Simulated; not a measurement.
# Mn3GaC: a one-atom displacement scan, part 2 of 2

This session takes Mn3GaC and sets out to measure how stiffly atom 5 (C) is held and map the energy as atom 5 (C) is pushed off its site.

DFT PBE, scalar-relativistic, plane waves, PAW. Earlier steps stand in the parts before.

### Step 11. Point x = -0.200 Å

input.yaml reads:

```yaml
crystal:
  lattice:
    - [3.80604428, 0.0, 0.0]
    - [0.0, 3.80604428, 0.0]
    - [0.0, 0.0, 3.80604428]
  atoms:
    - { symbol: Mn, position: [0.0, 0.5, 0.5], spin: 1.34 }
    - { symbol: Mn, position: [0.5, 0.0, 0.5], spin: 1.34 }
    - { symbol: Mn, position: [0.5, 0.5, 0.0], spin: 1.34 }
    - { symbol: Ga, position: [0.0, 0.0, 0.0] }
    - { symbol: C, position: [0.5525479961, 0.5, 0.5], spin: -0.12 }
basis:
  ecutwfc: 420
kpoints:
  mp_grid: { grid: [12, 12, 12] }
hamiltonian:
  xc: pbe
scf:
  occupations: { method: gaussian, width: 0.15 }
output:
  forces: true
  stress: true
  eigenvalues: true
  populations: true
magnetization:
  spin_polarized: true
```

Started as:

```console
$ dft run input.yaml --threads 1 --pin off --max-ram 2560MiB --backend cpu --events-out ev --progress --plain --runs-dir out
```

Standard output:

```text
Warning: RAYON_NUM_THREADS=1 ignored (pool sized by the plan → 1); use --threads N
Engine: dft, aarch64-unknown-linux-gnu
Pseudopotentials: kind: paw
Pseudopotential: Mn, paw, valence charge 15, recommended cutoff 420 eV (normal), Mn.paw
Pseudopotential: Ga, paw, valence charge 13, recommended cutoff 420 eV (normal), Ga.paw
Pseudopotential: C, paw, valence charge 4, recommended cutoff 420 eV (normal), C.paw
Functional definition: PBE
  parameter kappa = 0.804
  parameter beta = 0.06672455060314922
  exchange = pbe_x(kappa = kappa, mu = beta*pi^2/3)
  correlation = pbe_c(beta = beta)
Crystal: 5 atoms, lattice volume = 55.134 Å³
Basis set: ecut = 420 eV, 1045 PW (Γ), exchange–correlation on 54×54×54 points (8 copies of the dense FFT grid, shifted against one another)
Bands: 40, of which v1, the nominal top of the filled ones, is band 31 counted from 1 (30 counted from 0)
Symmetry: 8 space group operations
Space group: P4mm (ITA 99), of the structure as read, at distance tolerance 3.8e-5 Å
Magnetic group: BNS 99.163 (UNI 823), of the structure as read, at distance tolerance 3.8e-5 Å
k-points: 196 of 1728 (time reversal used)
Non-local potential: Mn, projectors of the file, l = 0: 3, l = 1: 2, l = 2: 3, l = 3: 1
Non-local potential: Ga, projectors of the file, l = 0: 2, l = 1: 2, l = 2: 3, l = 3: 1
Non-local potential: C, projectors of the file, l = 0: 2, l = 1: 2, l = 2: 1
PAW form: soft (Blöchl's): semilocal exchange-correlation on the pseudo side does not see the compensation charge
PAW one-centre angular grid: Mn, 590 points (default); XC on 64 Gauss nodes
PAW one-centre angular grid: Ga, 590 points (default); XC on 64 Gauss nodes
PAW one-centre angular grid: C, 110 points (default); XC on 64 Gauss nodes
Initial density: superposition of atomic densities (chi_scale 0.1, normalization cell, long waves kept (reshape's long-wave potential 0.00 eV rms))
Starting moments: Σ|m| = 4.14 μB on 4 of 5 sites
Initial wavefunctions: pseudopotential atomic-orbital guess
Functional: x = pbe(κ = 0.804, μ = 0.2195149727645171), c = pbe(β = 0.06672455060314922)
SCF iter   1: F=—  HF=-15720.233236 eV  |F-HF|=—  |Δ(HF+E_count)|=         —  Δρ=4.21e-2 (↑4.21e-2 ↓3.71e-2)  dr2=1.96e0  dr2_m=2.74e-1  M=3.627 μB ∫|m|=3.900 μB  β_m=0.30  ethr=3.10e-3  ⟨swp⟩=4.9  Hψ=50322  notcnv=0
Mixer restart at iter 1: flushing history
preconditioner: auto → Kerker (q_TF=auto, 2.782 Å⁻¹)  [metal: Δε(μ)=0.002 eV  Ē_g=9.536 eV  σ=0.150 eV  W_gap=0.01  n_scr=18 (ndim 8)  ℏωp=30.8 eV  f_vac=0.000  D(μ)=3.28/eV (n_scr^D=26)]
spin=Collinear: Kerker preconditioning applied to the charge; magnetization (m = ρ↑ − ρ↓) channel mixes plain (no charge-response kernel on spin).
SCF iter   2: F=—  HF=-15724.218365 eV  |F-HF|=—  |Δ(HF+E_count)|=    3.99e0  Δρ=2.84e-2 (↑2.84e-2 ↓2.57e-2)  dr2=9.04e-1  dr2_m=1.98e-1  M=3.843 μB ∫|m|=4.176 μB  β_m=0.47  ethr=3.10e-3  ⟨swp⟩=2.2  Hψ=21286  notcnv=0  defer=908
SCF iter   3: F=—  HF=-15728.989725 eV  |F-HF|=—  |Δ(HF+E_count)|=    4.77e0  Δρ=2.22e-2 (↑2.22e-2 ↓1.58e-2)  dr2=8.25e-1  dr2_m=8.89e-2  M=3.966 μB ∫|m|=4.360 μB  β_m=0.73  ethr=1.46e-3  ⟨swp⟩=2.0  Hψ=23225  notcnv=0  defer=908
SCF iter   4: F=—  HF=-15730.574387 eV  |F-HF|=—  |Δ(HF+E_count)|=    1.58e0  Δρ=1.56e-2 (↑1.56e-2 ↓6.99e-3)  dr2=2.78e-1  dr2_m=2.97e-2  M=4.039 μB ∫|m|=4.483 μB  β_m=0.74  ethr=1.33e-3  ⟨swp⟩=2.3  Hψ=23922  notcnv=0  defer=868
SCF iter   5: F=—  HF=-15730.701174 eV  |F-HF|=—  |Δ(HF+E_count)|=         —  Δρ=5.79e-3 (↑5.79e-3 ↓3.31e-3)  dr2=3.57e-2  dr2_m=1.99e-3  M=3.998 μB ∫|m|=4.462 μB  β_m=0.74  ethr=4.48e-4  ⟨swp⟩=2.6  Hψ=26966  notcnv=0  defer=868
Mixer restart at iter 5: flushing history
SCF iter   6: F=—  HF=-15730.708021 eV  |F-HF|=—  |Δ(HF+E_count)|=   6.85e-3  Δρ=5.00e-3 (↑5.00e-3 ↓2.71e-3)  dr2=2.73e-2  dr2_m=8.70e-4  M=3.990 μB ∫|m|=4.461 μB  β_m=0.60  ethr=5.75e-5  ⟨swp⟩=2.1  Hψ=32516  notcnv=0  defer=841
SCF iter   7: F=—  HF=-15730.703199 eV  |F-HF|=—  |Δ(HF+E_count)|=   4.82e-3  Δρ=9.61e-4 (↑9.61e-4 ↓9.51e-4)  dr2=3.00e-3  dr2_m=6.63e-5  M=3.995 μB ∫|m|=4.469 μB  β_m=0.80  ethr=4.40e-5  ⟨swp⟩=2.9  Hψ=28806  notcnv=0  defer=841
SCF iter   8: F=—  HF=-15730.702971 eV  |F-HF|=—  |Δ(HF+E_count)|=   2.28e-4  Δρ=6.52e-4 (↑6.52e-4 ↓3.93e-4)  dr2=4.05e-4  dr2_m=2.70e-5  M=4.002 μB ∫|m|=4.480 μB  β_m=0.63  ethr=4.84e-6  ⟨swp⟩=2.0  Hψ=22132  notcnv=0  defer=841
SCF iter   9: F=—  HF=-15730.702773 eV  |F-HF|=—  |Δ(HF+E_count)|=   1.98e-4  Δρ=1.02e-4 (↑1.02e-4 ↓9.07e-5)  dr2=1.23e-5  dr2_m=1.30e-6  M=4.000 μB ∫|m|=4.480 μB  β_m=0.73  ethr=6.53e-7  ⟨swp⟩=2.0  Hψ=23705  notcnv=0  defer=841
SCF iter  10: F=—  HF=-15730.702836 eV  |F-HF|=—  |Δ(HF+E_count)|=   6.23e-5  Δρ=5.04e-5 (↑5.03e-5 ↓5.04e-5)  dr2=5.87e-6  dr2_m=1.00e-7  M=4.000 μB ∫|m|=4.480 μB  β_m=0.86  ethr=1.98e-8  ⟨swp⟩=2.1  Hψ=23051  notcnv=0  defer=841
SCF iter  11: F=—  HF=-15730.702841 eV  |F-HF|=—  |Δ(HF+E_count)|=   5.40e-6  Δρ=7.22e-5 (↑7.22e-5 ↓2.60e-5)  dr2=2.26e-6  dr2_m=5.11e-7  M=4.001 μB ∫|m|=4.481 μB  β_m=0.67  ethr=9.46e-9  ⟨swp⟩=2.1  Hψ=26649  notcnv=0  defer=841
SCF iter  12: F=—  HF=-15730.702839 eV  |F-HF|=—  |Δ(HF+E_count)|=   1.49e-6  Δρ=1.51e-5 (↑1.51e-5 ↓9.46e-6)  dr2=8.99e-8  dr2_m=4.17e-8  M=4.001 μB ∫|m|=4.481 μB  β_m=0.83  ethr=3.65e-9  ⟨swp⟩=2.1  Hψ=24178  notcnv=0  defer=841
SCF iter  13: F=—  HF=-15730.702839 eV  |F-HF|=—  |Δ(HF+E_count)|=   2.21e-8  Δρ=9.79e-6 (↑9.79e-6 ↓2.58e-6)  dr2=4.40e-8  dr2_m=1.21e-8  M=4.001 μB ∫|m|=4.481 μB  β_m=0.92  ethr=1.45e-10  ⟨swp⟩=2.0  Hψ=22898  notcnv=0  defer=841
SCF iter  14: F=-15730.702839 eV  HF=-15730.702839 eV  |F-HF|=4.76e-9  |Δ(HF+E_count)|=  5.17e-10  Δρ=2.00e-6 (↑2.00e-6 ↓1.69e-6)  dr2=5.27e-9  dr2_m=3.21e-10  M=4.001 μB ∫|m|=4.481 μB  ethr=7.10e-11  ⟨swp⟩=8.6  Hψ=63409  notcnv=0
SCF 1 converged in 14 iterations: F = -15730.702839 eV  dr2 = 5.27e-9
SCF converged after 14 iterations
Magnetization: 4.0008 μB (33.0004 up, 28.9996 down)
Absolute magnetization: 4.4744 μB (∫|ρ↑−ρ↓|, with the PAW one-centre terms)
Spin contamination: 0.0563 ħ² per cell (⟨S²⟩ above its minimum at these occupations)
Per-site moments (μB) at R_I (Å): [(1.0157922956191816, 0.7024966327574796), (1.2580002195945954, 0.7893199373052756), (1.2580002195945956, 0.7893199373052756), (-0.07475661404142143, 1.110152884452262), (-0.08808107815808322, 0.7024966327574796)]
Free energy (F): -15730.702839 eV
Harris-Foulkes:  -15730.702839 eV  (|F-HF|=4.76e-9)
Internal energy: -15730.660670 eV  (E = F + TS)
E sigma→0 (E₀):  -15730.681755 eV
Entropy (-TS):   -0.042170 eV (-8.434 meV/atom)
Fermi energy:    16.652669 eV
--- Per-component energies (eV) ---
  E_band       = -550.825334
  E_kinetic    = 1134.491558
  E_local      = -6967.748754  (includes V_loc(G=0)·N_el)
  E_nonlocal   = 1170.444321
  E_hartree    = 2991.677440
  E_xc         = -463.916912
  E_vxc        = -562.021908  (∫ρ·V_xc dr)
  E_paw        = -5985.024960  (= ΣΔE_a)
  E_vpaw       = -1309.340439  (= ΣTr[D̂ρ^β])
  E_aug_tail   = -0.000100  (compensation charges beyond the density's cutoff)
  E_ewald      = -7610.583263
  E_smearing   = -0.042170  (= −TS)
  E_closure    = -0.000000  (closes the sum)
  Σ components = -15730.702839   (vs F -15730.702839, Δ=0.00e0)
--- Forces (eV/Å), atoms counted from 1 ---
  atom   1  Mn     3.96553154    -0.00000000     0.00000000
  atom   2  Mn    -0.12806305    -0.00000000     0.00000000
  atom   3  Mn    -0.12806305     0.00000000     0.00000000
  atom   4  Ga     0.25565774    -0.00000000     0.00000000
  atom   5  C     -3.96505809     0.00000000     0.00000000
  max |Σ_I F_I| component: 5.11e-6 eV/Å
--- Stress (GPa, compression-positive) ---
        8.754048      -0.000000       0.000000
       -0.000000      -0.226969       0.000000
        0.000000       0.000000      -0.226969
  P = ⅓ Tr σ = 2.7667 GPa (27.667 kbar)
--- Band table (eV; the first three rows and the last of 392) ---
  k-point 0 ↑: bands = ["-63.2321", "-63.1858", "-63.1069", "-32.1132", "-32.1132", "-32.0877", "-31.9322", "-31.9322", "-31.9228", "-31.8408", "-31.8286", "-31.8286", "2.0815", "2.0822", "2.1036", "2.1036", "2.1053", "3.1179", "8.0846", "12.5530", "12.5530", "13.3450", "13.3660", "13.6623", "13.6893", "14.3053", "14.3053", "15.6307", "15.6307", "15.6807", "15.9947", "16.1727", "17.2039", "17.3008", "17.3109", "17.3109", "19.7688", "19.9122", "19.9122", "20.2694"]
  k-point 1 ↑: bands = ["-63.2312", "-63.1865", "-63.1071", "-32.1105", "-32.1096", "-32.0853", "-31.9347", "-31.9335", "-31.9235", "-31.8425", "-31.8316", "-31.8288", "2.0829", "2.0852", "2.1039", "2.1040", "2.1057", "3.1711", "8.1233", "12.4070", "12.5269", "13.3586", "13.3789", "13.5714", "13.7189", "14.2126", "14.2651", "15.5775", "15.5889", "15.7196", "15.9897", "16.1848", "17.1666", "17.3098", "17.3461", "17.3777", "19.5814", "19.8546", "20.0034", "20.6401"]
  k-point 2 ↑: bands = ["-63.2287", "-63.1885", "-63.1076", "-32.1026", "-32.0990", "-32.0782", "-31.9419", "-31.9377", "-31.9256", "-31.8474", "-31.8400", "-31.8294", "2.0856", "2.0946", "2.1048", "2.1049", "2.1067", "3.3238", "8.2261", "12.0360", "12.4571", "13.1739", "13.4160", "13.4683", "13.8588", "14.0287", "14.1658", "15.5053", "15.5175", "15.7635", "15.8732", "16.1582", "17.0565", "17.3103", "17.4821", "17.5577", "19.4048", "20.0299", "20.2512", "21.0105"]
  k-point 195 ↓: bands = ["-61.7308", "-61.6234", "-61.6234", "-31.1448", "-30.7749", "-30.6671", "-30.4049", "-30.4049", "-30.3680", "-30.1777", "-30.1777", "-30.1569", "2.0628", "2.0640", "2.0640", "2.1435", "2.1447", "6.0499", "9.9890", "9.9890", "10.1756", "10.2766", "14.5046", "14.5046", "14.5078", "15.7682", "16.0433", "16.0610", "16.0610", "16.0833", "16.0833", "17.9510", "17.9932", "18.3427", "18.3427", "18.3441", "19.8119", "20.6797", "20.7441", "20.7441"]
--- Löwdin populations: 5 sites ---
  site symbol       q [e]    m [muB]
     0     Mn     14.4441     1.3244
     1     Mn     14.4144     1.5184
     2     Mn     14.4144     1.5184
     3     Ga     13.7400    -0.2027
     4      C      4.6640    -0.1577
  spilling = 0.005212 (of n_electrons = 62.000000)
```

Run time: 2.4 min. Hardware: 1 thread of Arm Neoverse V2, shared host; peak memory 0.87 GiB.

Per atom:

```tsv
atom	moment in the atom's sphere (μB)	Löwdin electrons
Mn1	1.02	14.44
Mn2	1.26	14.41
Mn3	1.26	14.41
Ga4	-0.07	13.74
C5	-0.09	4.66
```

The Löwdin counts miss 0.32 of the 62 electrons, which the atomic orbitals do not span, so they are no charges.

### Step 12. x = 0.150 Å

Edit input.yaml of step 11 so:

```diff
@@ -10,3 +10,3 @@
     - { symbol: Ga, position: [0.0, 0.0, 0.0] }
-    - { symbol: C, position: [0.5525479961, 0.5, 0.5], spin: -0.12 }
+    - { symbol: C, position: [0.4605890029, 0.5, 0.5], spin: -0.12 }
 basis:
```

Started as:

```console
$ dft run input.yaml --threads 1 --pin off --max-ram 2560MiB --backend cpu --events-out ev --progress --plain --runs-dir out
```

Standard output, cut to the lines that bear on the results:

```text
Warning: RAYON_NUM_THREADS=1 ignored (pool sized by the plan → 1); use --threads N
[...]
[... 5 set-up lines as earlier in the session ...]
[...]
Crystal: 5 atoms, lattice volume = 55.134 Å³
Basis set: ecut = 420 eV, 1045 PW (Γ), exchange–correlation on 54×54×54 points (8 copies of the dense FFT grid, shifted against one another)
Bands: 40, of which v1, the nominal top of the filled ones, is band 31 counted from 1 (30 counted from 0)
[... 2 set-up lines as earlier in the session ...]
Magnetic group: BNS 99.163 (UNI 823), of the structure as read, at distance tolerance 3.8e-5 Å
[...]
Free energy (F): -15730.873234 eV
[...]
E sigma→0 (E₀):  -15730.852636 eV
Entropy (-TS):   -0.041197 eV (-8.239 meV/atom)
Fermi energy:    16.660110 eV
[...]
--- Forces (eV/Å), atoms counted from 1 ---
  atom   1  Mn    -2.87323999     0.00000000     0.00000000
  atom   2  Mn     0.09782746     0.00000000     0.00000000
  atom   3  Mn     0.09782746     0.00000000     0.00000000
  atom   4  Ga    -0.19170349     0.00000000     0.00000000
  atom   5  C      2.86928712    -0.00000000     0.00000000
[...]
--- Stress (GPa, compression-positive) ---
        4.834030      -0.000000       0.000000
       -0.000000      -0.059611       0.000000
        0.000000       0.000000      -0.059611
  P = ⅓ Tr σ = 1.5716 GPa (15.716 kbar)
--- Band table (eV; the first three rows and the last of 392) ---
[...]
--- Löwdin populations: 5 sites ---
  site symbol       q [e]    m [muB]
     0     Mn     14.4301     1.3905
     1     Mn     14.4132     1.5010
     2     Mn     14.4132     1.5010
     3     Ga     13.7387    -0.2051
     4      C      4.6819    -0.1632
  spilling = 0.005209 (of n_electrons = 62.000000)
```

It took 2.5 min on 1 thread of Arm Neoverse V2, shared host; peak memory 0.87 GiB.

### Step 13. At x = -0.100 Å

Edit input.yaml of step 12 so:

```diff
@@ -10,3 +10,3 @@
     - { symbol: Ga, position: [0.0, 0.0, 0.0] }
-    - { symbol: C, position: [0.4605890029, 0.5, 0.5], spin: -0.12 }
+    - { symbol: C, position: [0.5262739981, 0.5, 0.5], spin: -0.12 }
 basis:
```

Started as:

```console
$ dft run input.yaml --threads 1 --pin off --max-ram 2560MiB --backend cpu --events-out ev --progress --plain --runs-dir out
```

Standard output:

```text
Warning: RAYON_NUM_THREADS=1 ignored (pool sized by the plan → 1); use --threads N
[... 10 set-up lines as earlier in the session ...]
Crystal: 5 atoms, lattice volume = 55.134 Å³
Basis set: ecut = 420 eV, 1045 PW (Γ), exchange–correlation on 54×54×54 points (8 copies of the dense FFT grid, shifted against one another)
Bands: 40, of which v1, the nominal top of the filled ones, is band 31 counted from 1 (30 counted from 0)
[... 2 set-up lines as earlier in the session ...]
Magnetic group: BNS 99.163 (UNI 823), of the structure as read, at distance tolerance 3.8e-5 Å
k-points: 196 of 1728 (time reversal used)
[... 8 set-up lines as earlier in the session ...]
Starting moments: Σ|m| = 4.14 μB on 4 of 5 sites
[... 2 set-up lines as earlier in the session ...]
iter 1 solved again at ethr=2.97e-3 eV; its pass at ethr=3.10e-3 eV (dr2=1.84e0 eV) is discarded
SCF iter   1: F=—  HF=-15720.934532 eV  |F-HF|=—  |Δ(HF+E_count)|=         —  Δρ=4.10e-2 (↑4.10e-2 ↓3.63e-2)  dr2=1.85e0  dr2_m=2.69e-1  M=3.631 μB ∫|m|=3.911 μB  β_m=0.30  ethr=2.97e-3  ⟨swp⟩=1.0  Hψ=69030  notcnv=0
Mixer restart at iter 1: flushing history
preconditioner: auto → Kerker (q_TF=auto, 2.782 Å⁻¹)  [metal: Δε(μ)=0.002 eV  Ē_g=9.519 eV  σ=0.150 eV  W_gap=0.01  n_scr=18 (ndim 8)  ℏωp=30.8 eV  f_vac=0.000  D(μ)=3.25/eV (n_scr^D=26)]
spin=Collinear: Kerker preconditioning applied to the charge; magnetization (m = ρ↑ − ρ↓) channel mixes plain (no charge-response kernel on spin).
SCF iter   2: F=—  HF=-15724.771513 eV  |F-HF|=—  |Δ(HF+E_count)|=    3.84e0  Δρ=2.80e-2 (↑2.80e-2 ↓2.49e-2)  dr2=8.38e-1  dr2_m=2.01e-1  M=3.859 μB ∫|m|=4.202 μB  β_m=0.46  ethr=2.97e-3  ⟨swp⟩=2.4  Hψ=22545  notcnv=0
SCF iter   3: F=—  HF=-15729.287343 eV  |F-HF|=—  |Δ(HF+E_count)|=    4.52e0  Δρ=2.24e-2 (↑2.24e-2 ↓1.53e-2)  dr2=7.93e-1  dr2_m=9.45e-2  M=3.992 μB ∫|m|=4.397 μB  β_m=0.73  ethr=1.35e-3  ⟨swp⟩=2.0  Hψ=21212  notcnv=0  defer=827
SCF iter   4: F=—  HF=-15730.931102 eV  |F-HF|=—  |Δ(HF+E_count)|=    1.64e0  Δρ=1.51e-2 (↑1.51e-2 ↓5.75e-3)  dr2=2.57e-1  dr2_m=2.76e-2  M=4.087 μB ∫|m|=4.553 μB  β_m=0.75  ethr=1.28e-3  ⟨swp⟩=2.3  Hψ=24021  notcnv=0  defer=830
SCF iter   5: F=—  HF=-15730.990524 eV  |F-HF|=—  |Δ(HF+E_count)|=         —  Δρ=2.80e-3 (↑2.80e-3 ↓2.22e-3)  dr2=1.04e-2  dr2_m=4.26e-4  M=4.035 μB ∫|m|=4.521 μB  β_m=0.75  ethr=4.14e-4  ⟨swp⟩=2.2  Hψ=25476  notcnv=0  defer=831
Mixer restart at iter 5: flushing history
SCF iter   6: F=—  HF=-15730.993332 eV  |F-HF|=—  |Δ(HF+E_count)|=   2.81e-3  Δρ=1.82e-3 (↑1.82e-3 ↓1.39e-3)  dr2=6.15e-3  dr2_m=1.30e-4  M=4.036 μB ∫|m|=4.529 μB  β_m=0.67  ethr=1.67e-5  ⟨swp⟩=2.0  Hψ=24773  notcnv=0  defer=831
SCF iter   7: F=—  HF=-15730.991401 eV  |F-HF|=—  |Δ(HF+E_count)|=   1.93e-3  Δρ=7.90e-4 (↑7.90e-4 ↓6.73e-4)  dr2=1.42e-3  dr2_m=2.88e-5  M=4.037 μB ∫|m|=4.532 μB  β_m=0.81  ethr=9.92e-6  ⟨swp⟩=2.0  Hψ=22924  notcnv=0  defer=831
SCF iter   8: F=—  HF=-15730.991339 eV  |F-HF|=—  |Δ(HF+E_count)|=   6.20e-5  Δρ=4.69e-4 (↑4.69e-4 ↓2.79e-4)  dr2=2.52e-4  dr2_m=1.49e-5  M=4.039 μB ∫|m|=4.537 μB  β_m=0.65  ethr=2.29e-6  ⟨swp⟩=2.1  Hψ=21918  notcnv=0  defer=831
SCF iter   9: F=—  HF=-15730.991314 eV  |F-HF|=—  |Δ(HF+E_count)|=   2.42e-5  Δρ=7.87e-5 (↑7.87e-5 ↓6.75e-5)  dr2=9.00e-6  dr2_m=8.05e-7  M=4.039 μB ∫|m|=4.538 μB  β_m=0.70  ethr=4.07e-7  ⟨swp⟩=2.0  Hψ=23024  notcnv=0  defer=831
SCF iter  10: F=—  HF=-15730.991295 eV  |F-HF|=—  |Δ(HF+E_count)|=   1.97e-5  Δρ=3.28e-5 (↑3.00e-5 ↓3.28e-5)  dr2=1.95e-6  dr2_m=3.05e-8  M=4.039 μB ∫|m|=4.538 μB  β_m=0.85  ethr=1.45e-8  ⟨swp⟩=2.0  Hψ=21672  notcnv=0  defer=831
SCF iter  11: F=—  HF=-15730.991296 eV  |F-HF|=—  |Δ(HF+E_count)|=   1.38e-6  Δρ=2.79e-5 (↑2.79e-5 ↓1.48e-5)  dr2=3.11e-7  dr2_m=1.25e-7  M=4.039 μB ∫|m|=4.539 μB  β_m=0.83  ethr=3.14e-9  ⟨swp⟩=2.0  Hψ=25812  notcnv=0  defer=831
SCF iter  12: F=—  HF=-15730.991296 eV  |F-HF|=—  |Δ(HF+E_count)|=   1.77e-7  Δρ=9.56e-6 (↑9.56e-6 ↓5.20e-6)  dr2=4.61e-8  dr2_m=1.32e-8  M=4.039 μB ∫|m|=4.539 μB  β_m=0.91  ethr=5.01e-10  ⟨swp⟩=2.0  Hψ=24649  notcnv=0  defer=831
```

It took 2.1 min on 1 thread of Arm Neoverse V2, shared host.

Time ran out before the run ended; nothing from it is used below.

### Step 14. All points together

```tsv
point	energy above the reference (meV/cell)	pressure (GPa)	largest force (eV/Å)
x = -0.200 Å	380.8	2.8	3.97
x = 0.150 Å	210.4	1.6	2.87
```

### Step 15. Outcome

The summary covers parts 1 to 2.

| quantity | value |
| --- | --- |
| force constant along x, from the points at -0.200, 0 and 0.400 Å (one-atom displacement scan, step 5) | 22.68 eV/Å² |
| points finished (one-atom displacement scan, step 10) | 2 |
| costliest of them (one-atom displacement scan, step 10) | 380.8 meV/cell at x = -0.200 Å |
| step 3, run with starting moments, ecutrho_ratio 6, dr2_threshold 0.0001 (against step 2) | converged, 9 SCF cycles |

The step of 0.40 Å is wide, so anharmonic terms mix in. No sampled point lies below the undisturbed cell. One-atom displacement scan, step 10: these few points are not enough to trace the curve. Where forces pass 15 eV/Å atoms stand far too close, the PAW spheres overlap strongly and those numbers are rough.
